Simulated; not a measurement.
**ZrS (Fm-3m): equation of state with a fit**

Wanted for ZrS (Fm-3m): an equation of state with a fit.

The COD entry's cell or inner coordinates are ideal or old and differ from later refinements, so a difference from it is no clean test against experiment.

Computed with the Python package of the program. Level of theory: DFT r2SCAN+D3(BJ) with three-body term, plane waves, PAW.

### Step 1. The structure

It takes space group Fm-3m (No. 225, cubic). The conventional cell has a = 5.250 Å, b = 5.250 Å, c = 5.250 Å, α = 90.00°, β = 90.00°, γ = 90.00°. Around Zr (site symmetry m-3m) lie 6 S at 2.62 Å. S (site symmetry m-3m) has 6 Zr at 2.62 Å as nearest neighbours.

No structure file is read: the coordinates are typed or built in the script.

### Step 2. Script

zrs_eos.py

```python
import logging
import sys
import warnings

import dft as az
import numpy as np

logging.basicConfig(stream=sys.stdout, format="%(levelname)s:%(name)s:%(message)s")
logger = logging.getLogger("run")
logger.setLevel(logging.INFO)

VECTORS = np.array([
    [0.0, 2.625, 2.625],
    [2.625, 0.0, 2.625],
    [2.625, 2.625, 0.0],
])
SITES = [
    ("Zr", [0.0, 0.0, 0.0]),
    ("S", [0.5, 0.5, 0.5]),
]


def build(cell):
    crystal = az.Crystal(lattice=az.Lattice.of(cell))
    for symbol, position in SITES:
        crystal = crystal.atom(symbol, position)
    return crystal

warnings.simplefilter("ignore", az.DeckWarning)

volumes, energies, pressures = [], [], []
for scale in np.linspace(0.9, 1.1, 9):
    cell = VECTORS * scale ** (1 / 3)
    job = (
        build(cell).calculation()
        .functional(az.Functional.R2SCAN, dispersion="d3bjatm")
        .basis(530)
        .occupations(az.OccupationsMethod.METHFESSEL_PAXTON)
        .kpoints(11, 11, 11)
        .stress()
    )
    data = job.run(threads=1).report
    volumes.append(abs(np.linalg.det(cell)) / len(SITES))
    energies.append(data["free_energy_ev"] / len(SITES))
    pressures.append(np.trace(data["stress_gpa"]) / 3)
    logger.info(f"V = {volumes[-1]:8.4f} A^3/atom  F = {energies[-1]:.5f} eV/atom  P = {pressures[-1]:8.3f} GPa")

x = np.array(volumes) ** (-2 / 3)
poly = np.polynomial.Polynomial.fit(x, energies, 3).convert()
roots = poly.deriv().roots()
x0 = min((r.real for r in roots if abs(r.imag) < 1e-9 and poly.deriv(2)(r.real) > 0), key=lambda r: abs(r - x.mean()))
v0 = x0 ** -1.5
b0 = 4 / 9 * poly.deriv(2)(x0) * v0 ** (-7 / 3) * 160.21766
b1 = 4 + 2 / 3 * x0 * poly.deriv(3)(x0) / poly.deriv(2)(x0)
logger.info(f"V0 = {v0:.4f} A^3/atom, B0 = {b0:.1f} GPa, dB/dP = {b1:.2f}")
```

### Step 3. The calls as engine input

The package turns the script's settings into the engine's input (first run):

```yaml
crystal:
  lattice:
    - [0.0, 2.534409634589778, 2.534409634589778]
    - [2.534409634589778, 0.0, 2.534409634589778]
    - [2.534409634589778, 2.534409634589778, 0.0]
  atoms:
    - { symbol: Zr, position: [0.0, 0.0, 0.0] }
    - { symbol: S, position: [0.5, 0.5, 0.5] }
basis:
  ecutwfc: 530.0
kpoints:
  mp_grid:
    grid: [11, 11, 11]
hamiltonian:
  xc: r2scan
  dispersion: d3bjatm
scf:
  occupations:
    method: methfessel_paxton
output:
  stress: true
```

### Step 4. Running it

The run is started by

```bash
$ python zrs_eos.py
```

Standard output:

```text
INFO:run:V =  16.2791 A^3/atom  F = -2552.13253 eV/atom  P =   13.810 GPa
INFO:run:V =  16.7313 A^3/atom  F = -2552.16392 eV/atom  P =    8.550 GPa
INFO:run:V =  17.1835 A^3/atom  F = -2552.18144 eV/atom  P =    3.973 GPa
INFO:run:V =  17.6357 A^3/atom  F = -2552.18690 eV/atom  P =   -0.008 GPa
INFO:run:V =  18.0879 A^3/atom  F = -2552.18188 eV/atom  P =   -3.470 GPa
INFO:run:V =  18.5401 A^3/atom  F = -2552.16774 eV/atom  P =   -6.479 GPa
INFO:run:V =  18.9923 A^3/atom  F = -2552.14568 eV/atom  P =   -9.092 GPa
INFO:run:V =  19.4445 A^3/atom  F = -2552.11674 eV/atom  P =  -11.358 GPa
INFO:run:V =  19.8967 A^3/atom  F = -2552.08185 eV/atom  P =  -13.320 GPa
INFO:run:V0 = 17.6343 A^3/atom, B0 = 144.6 GPa, dB/dP = 4.47
```

It took 42 s on 1 thread of Arm Neoverse V2, shared host; peak memory 0.55 GiB.

### Step 5. Inputs of later runs

The engine's inputs for some of the other runs:

Run 2, against run 1:

```diff
@@ -3,3 +3,3 @@
-    - [0.0, 2.534409634589778, 2.534409634589778]
-    - [2.534409634589778, 0.0, 2.534409634589778]
-    - [2.534409634589778, 2.534409634589778, 0.0]
+    - [0.0, 2.5576623979917383, 2.5576623979917383]
+    - [2.5576623979917383, 0.0, 2.5576623979917383]
+    - [2.5576623979917383, 2.5576623979917383, 0.0]
```

Run 6, against run 1:

```diff
@@ -3,3 +3,3 @@
-    - [0.0, 2.534409634589778, 2.534409634589778]
-    - [2.534409634589778, 0.0, 2.534409634589778]
-    - [2.534409634589778, 2.534409634589778, 0.0]
+    - [0.0, 2.646695198723762, 2.646695198723762]
+    - [2.646695198723762, 0.0, 2.646695198723762]
+    - [2.646695198723762, 2.646695198723762, 0.0]
```

Run 9, against run 1:

```diff
@@ -3,3 +3,3 @@
-    - [0.0, 2.534409634589778, 2.534409634589778]
-    - [2.534409634589778, 0.0, 2.534409634589778]
-    - [2.534409634589778, 2.534409634589778, 0.0]
+    - [0.0, 2.709735303072964, 2.709735303072964]
+    - [2.709735303072964, 0.0, 2.709735303072964]
+    - [2.709735303072964, 2.709735303072964, 0.0]
```

### Step 6. Run by run

One row for each of the 9 runs:

| run | volume (Å³/atom) | energy from run 4 (meV/atom) | pressure (GPa) | SCF cycles | CPU time (s) |
| --- | --- | --- | --- | --- | --- |
| 1 | 16.279 | 54.36 | 13.81 | 7 | 4.5 |
| 2 | 16.731 | 22.98 | 8.55 | 7 | 4.4 |
| 3 | 17.183 | 5.46 | 3.97 | 7 | 4.3 |
| 4 | 17.636 | 0.00 | -0.01 | 7 | 4.4 |
| 5 | 18.088 | 5.02 | -3.47 | 7 | 4.5 |
| 6 | 18.540 | 19.16 | -6.48 | 7 | 4.5 |
| 7 | 18.992 | 41.22 | -9.09 | 7 | 4.5 |
| 8 | 19.444 | 70.15 | -11.36 | 7 | 4.7 |
| 9 | 19.897 | 105.05 | -13.32 | 7 | 4.7 |

Energies are free energies F = E - TS of the smeared occupations. 

### Step 7. Outcome

```
                      quantity            value
                 runs compared                9
               range of energy  105.05 meV/atom
lowest point, volume (Å³/atom)           17.636
      equilibrium volume (fit)    17.63 Å³/atom
            bulk modulus (fit)          145 GPa
```

**Reading.** A third-order Birch-Murnaghan fit through the 9 points has its minimum at 17.63 Å³ an atom, 2.5 % below the typed cell, with a bulk modulus of 145 GPa and dB/dP = 4.5. From that minimum the energy rises by 54.4 meV an atom on the compressed side and 105.0 meV on the expanded side. Notes:
- Spin is left out of this run.
- Of the deposited cell: the entry's cell lengths or inner coordinates differ somewhat from later room-temperature determinations.
- Pressure is positive in compression.
